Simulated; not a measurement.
# BN: a line through an energy map

How does the energy of BN (P6_3mc, No. 186; 4 atoms in the cell) vary with amplitude of mode 4 (472 cm⁻¹), at amplitude of mode 12 (1110 cm⁻¹) = −0.015 Å?

Method: DFT PBE, scalar-relativistic, plane waves, PAW.

3 further runs of the same task are left out: 3 set aside as unsound or not needed.

### Step 1. The system as given

It takes space group P6_3mc (No. 186, hexagonal). Conventional cell: a = 2.555 Å, b = 2.555 Å, c = 4.225 Å, α = 90.00°, β = 90.00°, γ = 120.00°. B (site symmetry 3m) has 4 N at 1.57 to 1.58 Å as nearest neighbours. Around N (site symmetry 3m) lie 4 B at 1.57 to 1.58 Å.

As a file:

```cif
data_structure
_symmetry_space_group_name_H-M 'P6_3mc'
_symmetry_Int_Tables_number 186
_cell_length_a 2.5546
_cell_length_b 2.5546
_cell_length_c 4.2245
_cell_angle_alpha 90.000
_cell_angle_beta 90.000
_cell_angle_gamma 120.000
_cell_volume 23.88
loop_
_atom_site_label
_atom_site_type_symbol
_atom_site_symmetry_multiplicity
_atom_site_Wyckoff_symbol
_atom_site_fract_x
_atom_site_fract_y
_atom_site_fract_z
_atom_site_occupancy
B1 B 2 b 0.66667 0.33333 0.99981 1
N1 N 2 b 0.66667 0.33333 0.62519 1
```

It goes back to an entry of the Materials Project, which need not be the stable form.

It is the result of an earlier relaxation at this level (volume 5.97 Å³/atom; gap on the mesh: 5.23 eV).

### Step 2. The scan

The energy is mapped over two normal modes frozen in (zone-centre modes of the cell shown).

The axes are (1) amplitude of mode 4 (472 cm⁻¹), largest displacement: 9 values from −0.125 Å; (2) amplitude of mode 12 (1110 cm⁻¹), largest displacement: 9 values from −0.060 Å.

Nothing else is relaxed (the cell and all other modes fixed). Energies count from the relaxed high-symmetry cell. Points are written as (first, second).

The modes come from a phonon run on the reference cell, made beforehand.

The patterns, per unit of each coordinate (Å):

| atom | x1 | y1 | z1 | x2 | y2 | z2 |
| --- | --- | --- | --- | --- | --- | --- |
| B1 | 0.934 | 0.000 | 0.000 | 0.000 | 0.000 | 1.000 |
| B2 | -0.934 | 0.000 | 0.000 | 0.000 | 0.000 | -1.000 |
| N3 | -1.000 | 0.000 | 0.000 | 0.000 | 0.000 | 0.508 |
| N4 | 1.000 | 0.000 | 0.000 | 0.000 | 0.000 | -0.508 |

### Step 3. Grid point (−0.125 Å, −0.015 Å)

Input file input.yaml:

```yaml
crystal:
  lattice:
    - [2.5546214127, 0.0, 0.0]
    - [-1.2773107064, 2.2123670404, 0.0]
    - [0.0, 0.0, 4.22454946]
  atoms:
    - { symbol: B, position: [0.6209583734, 0.3333333333, 0.9962557708] }
    - { symbol: B, position: [0.3790416266, 0.6666666667, 0.5033571198] }
    - { symbol: "N", position: [0.7155975961, 0.3333333333, 0.6233909359] }
    - { symbol: "N", position: [0.2844024039, 0.6666666667, 0.1269961735] }
basis:
  ecutwfc: 520.0
kpoints:
  mp_grid: { grid: [12, 12, 6] }
hamiltonian:
  xc: pbe
scf:
  occupations: { method: gaussian, width: 0.05 }
output:
  forces: true
  stress: true
  eigenvalues: true
```

Run with:

```bash
$ dft run input.yaml --threads 1 --pin off --max-ram 2048MiB --backend cpu --events-out ev --progress --plain --runs-dir out
```

The log of the run, cut to the lines that bear on the results:

```text
Warning: RAYON_NUM_THREADS=1 ignored (pool sized by the plan → 1); use --threads N
[...]
Pseudopotentials: kind: paw
Pseudopotential: B, paw, valence charge 3, recommended cutoff 420 eV (normal), B.paw
Pseudopotential: N, paw, valence charge 5, recommended cutoff 420 eV (normal), N.paw
Functional definition: PBE
[...]
Crystal: 4 atoms, lattice volume = 23.876 Å³
Basis set: ecut = 520 eV, 651 PW (Γ), exchange–correlation on 40×40×64 points (8 copies of the dense FFT grid, shifted against one another)
Bands: 12, of which v1, the nominal top of the filled ones, is band 8 counted from 1 (7 counted from 0)
Symmetry: 1 space group operations
Space group: P1 (ITA 1), of the structure as read, at distance tolerance 2.9e-5 Å
k-points: 436 of 864 (time reversal used)
[...]
SCF iter   1: F=—  HF=-1084.181181 eV  |F-HF|=—  |Δ(HF+E_count)|=         —  Δρ=3.60e-3  dr2=1.56e-3  ethr=1.77e-3  ⟨swp⟩=5.8  Hψ=28846  notcnv=0
[...]
SCF iter   6: F=-1084.181534 eV  HF=-1084.181534 eV  |F-HF|=4.16e-8  |Δ(HF+E_count)|=   1.20e-6  Δρ=1.63e-5  dr2=1.67e-8  ethr=6.25e-10  ⟨swp⟩=5.1  Hψ=24479  notcnv=0
[...]
SCF converged after 6 iterations
Free energy (F): -1084.181534 eV
[...]
E sigma→0 (E₀):  -1084.181534 eV
Fermi energy:    13.706000 eV
[...]
--- Forces (eV/Å), atoms counted from 1 ---
  atom   1  B      1.02539798    -0.06612356     0.74737449
  atom   2  B     -0.99614942     0.06601238    -0.67333865
  atom   3  N     -1.47012392    -0.08543176     0.45216790
  atom   4  N      1.44087390     0.08554351    -0.52619088
[...]
--- Stress (GPa, compression-positive) ---
       -3.524538       4.446123      -0.378186
        4.446157       1.022774      -0.049732
       -0.378182      -0.049728       1.371883
  P = ⅓ Tr σ = -0.3766 GPa (-3.766 kbar)
--- Band table (eV; the first three rows and the last of 436) ---
  k-point 0: bands = ["-9.1107", "-4.9715", "0.4012", "8.9995", "9.2939", "10.8967", "11.1027", "11.2391", "19.0993", "19.6274", "19.6986", "21.0365"]
[...]
```

It took 14 s on 1 thread of Intel Xeon Platinum 8259CL at 2.50GHz (Skylake/Cascade Lake), shared host; peak memory 0.54 GiB.

On the map this point reads 0.315 eV.

### Step 4. The run at (−0.094 Å, −0.015 Å)

Input file input.yaml:

```yaml
crystal:
  lattice:
    - [2.5546214127, 0.0, 0.0]
    - [-1.2773107064, 2.2123670404, 0.0]
    - [0.0, 0.0, 4.22454946]
  atoms:
    - { symbol: B, position: [0.6323671634, 0.3333333333, 0.9962557708] }
    - { symbol: B, position: [0.3676328366, 0.6666666667, 0.5033571198] }
    - { symbol: "N", position: [0.7033844361, 0.3333333333, 0.6233909359] }
    - { symbol: "N", position: [0.2966155639, 0.6666666667, 0.1269961735] }
basis:
  ecutwfc: 520.0
kpoints:
  mp_grid: { grid: [12, 12, 6] }
hamiltonian:
  xc: pbe
scf:
  occupations: { method: gaussian, width: 0.05 }
output:
  forces: true
  stress: true
  eigenvalues: true
```

Run with:

```bash
$ dft run input.yaml --threads 1 --pin off --max-ram 2048MiB --backend cpu --events-out ev --progress --plain --runs-dir out
```

The log of the run, cut to the lines that bear on the results:

```text
Warning: RAYON_NUM_THREADS=1 ignored (pool sized by the plan → 1); use --threads N
[...]
Pseudopotentials: kind: paw
Pseudopotential: B, paw, valence charge 3, recommended cutoff 420 eV (normal), B.paw
Pseudopotential: N, paw, valence charge 5, recommended cutoff 420 eV (normal), N.paw
Functional definition: PBE
[...]
Crystal: 4 atoms, lattice volume = 23.876 Å³
Basis set: ecut = 520 eV, 651 PW (Γ), exchange–correlation on 40×40×64 points (8 copies of the dense FFT grid, shifted against one another)
Bands: 12, of which v1, the nominal top of the filled ones, is band 8 counted from 1 (7 counted from 0)
Symmetry: 1 space group operations
Space group: P1 (ITA 1), of the structure as read, at distance tolerance 2.9e-5 Å
k-points: 436 of 864 (time reversal used)
[...]
SCF iter   1: F=—  HF=-1084.312186 eV  |F-HF|=—  |Δ(HF+E_count)|=         —  Δρ=3.25e-3  dr2=1.25e-3  ethr=1.77e-3  ⟨swp⟩=5.7  Hψ=28577  notcnv=0
[...]
SCF iter   6: F=-1084.312608 eV  HF=-1084.312608 eV  |F-HF|=3.47e-8  |Δ(HF+E_count)|=   1.09e-6  Δρ=1.49e-5  dr2=1.47e-8  ethr=6.25e-10  ⟨swp⟩=5.0  Hψ=24485  notcnv=0
[...]
SCF converged after 6 iterations
Free energy (F): -1084.312608 eV
[...]
E sigma→0 (E₀):  -1084.312608 eV
Fermi energy:    13.757482 eV
[...]
--- Forces (eV/Å), atoms counted from 1 ---
  atom   1  B      0.77649618    -0.03784009     0.74185658
  atom   2  B     -0.75557736     0.03771803    -0.69913308
  atom   3  N     -1.09583728    -0.04705767     0.46537975
  atom   4  N      1.07491756     0.04717998    -0.50809384
[...]
--- Stress (GPa, compression-positive) ---
       -1.935401       3.259336      -0.300950
        3.259364       0.637023      -0.028391
       -0.300947      -0.028387       0.662553
  P = ⅓ Tr σ = -0.2119 GPa (-2.119 kbar)
--- Band table (eV; the first three rows and the last of 436) ---
  k-point 0: bands = ["-9.1180", "-4.9860", "0.3764", "8.9904", "9.2118", "10.9877", "11.0178", "11.2485", "19.1818", "19.6613", "19.6864", "20.9191"]
[...]
```

Run time: 14 s. Hardware: 1 thread of Intel Xeon Platinum 8259CL at 2.50GHz (Skylake/Cascade Lake), shared host; peak memory 0.53 GiB.

That is 0.184 eV from the zero.

### Step 5. The same system, input altered

Edit input.yaml of step 4 so:

```diff
@@ -2,5 +2,5 @@
   lattice:
-    - [2.5546214127, 0.0, 0.0]
-    - [-1.2773107064, 2.2123670404, 0.0]
-    - [0.0, 0.0, 4.22454946]
+    - [4.82753476, 0.0, 0.0]
+    - [-2.41376738, 4.18076774, 0.0]
+    - [0.0, 0.0, 7.98324138]
   atoms:
@@ -18,5 +18,6 @@
   occupations: { method: gaussian, width: 0.05 }
+  max_iter: 80
 output:
   forces: true
+  eigenvalues: true
   stress: true
-  eigenvalues: true
```

Run with:

```bash
$ dft run input.yaml --threads 1 --pin off --max-ram 2048MiB --backend cpu --events-out ev --progress --plain --runs-dir out
```

The log of the run, cut to the lines that bear on the results:

```text
Warning: RAYON_NUM_THREADS=1 ignored (pool sized by the plan → 1); use --threads N
[...]
Pseudopotentials: kind: paw
Pseudopotential: B, paw, valence charge 3, recommended cutoff 420 eV (normal), B.paw
Pseudopotential: N, paw, valence charge 5, recommended cutoff 420 eV (normal), N.paw
Functional definition: PBE
[...]
Crystal: 4 atoms, lattice volume = 161.124 Å³
Basis set: ecut = 520 eV, 4283 PW (Γ), exchange–correlation on 72×72×120 points (8 copies of the dense FFT grid, shifted against one another)
Bands: 12, of which v1, the nominal top of the filled ones, is band 8 counted from 1 (7 counted from 0)
Symmetry: 1 space group operations
Space group: P1 (ITA 1), of the structure as read, at distance tolerance 5.4e-5 Å
k-points: 436 of 864 (time reversal used)
[...]
SCF iter   1: F=—  HF=-1057.643527 eV  |F-HF|=—  |Δ(HF+E_count)|=         —  Δρ=4.41e-3  dr2=5.92e-2  ethr=1.77e-3  ⟨swp⟩=4.7  Hψ=23590  notcnv=0
[...]
SCF iter   7: F=-1057.649378 eV  HF=-1057.649378 eV  |F-HF|=3.96e-8  |Δ(HF+E_count)|=   2.62e-7  Δρ=7.90e-6  dr2=9.03e-8  ethr=6.25e-10  ⟨swp⟩=5.0  Hψ=22621  notcnv=0
[...]
SCF converged after 7 iterations
Free energy (F): -1057.649378 eV
[...]
E sigma→0 (E₀):  -1057.647339 eV
Entropy (-TS):   -0.004078 eV (-1.019 meV/atom)
Fermi energy:    -3.332218 eV
[...]
--- Forces (eV/Å), atoms counted from 1 ---
  atom   1  B      0.09133042    -0.00485043     0.15939143
  atom   2  B     -0.08516594     0.00507052     0.14233874
  atom   3  N     -0.13628485    -0.00375522    -0.09147999
  atom   4  N      0.13010526     0.00354181    -0.21026507
[...]
--- Stress (GPa, compression-positive) ---
       -8.398499       0.073533       0.024389
        0.073533      -8.317407       0.000407
        0.024389       0.000406      -7.853723
  P = ⅓ Tr σ = -8.1899 GPa (-81.899 kbar)
--- Band table (eV; the first three rows and the last of 436) ---
  k-point 0: bands = ["-14.7091", "-14.6450", "-7.5642", "-7.3959", "-3.5154", "-3.4976", "-3.4873", "-3.3356", "-3.3246", "-3.3154", "-1.1416", "-1.0204"]
[...]
```

Run time: 70 s. Hardware: 1 thread of Intel Xeon Platinum 8259CL at 2.50GHz (Skylake/Cascade Lake), shared host; peak memory 1.4 GiB.

### Step 6. Can this result be trusted?

The program finished normally. Convergence says nothing about whether the input makes sense.

The structure is inflated by the factor 1.89 between bohr and ångström. The shortest distance in the input is 2.94 Å, between atoms 2 (B) and 3 (N).

Fix: divide the lengths by 1.8897.

| run | ending | energy change | pressure (GPa) | gap (eV) | force (eV/Å) | cycles | time |
| --- | --- | --- | --- | --- | --- | --- | --- |
| step 4 | converged | 0 | -0.2 | 5.02 | 1.19 | 6 | 14 s |
| altered | converged | +6.67 eV/atom | -8.2 | 0.00 | 0.25 | 7 | 70 s |

Changing the structure moves the energy by +6.67 eV/atom, and the pressure goes from -0.2 to -8.2 GPa, the gap on the mesh closes (it was 5.02 eV) and the largest force goes from 1.19 to 0.25 eV/Å. Cost: 7 SCF cycles against 6, 70 s against 14 s.

(Part 1 of 2 ends here.)
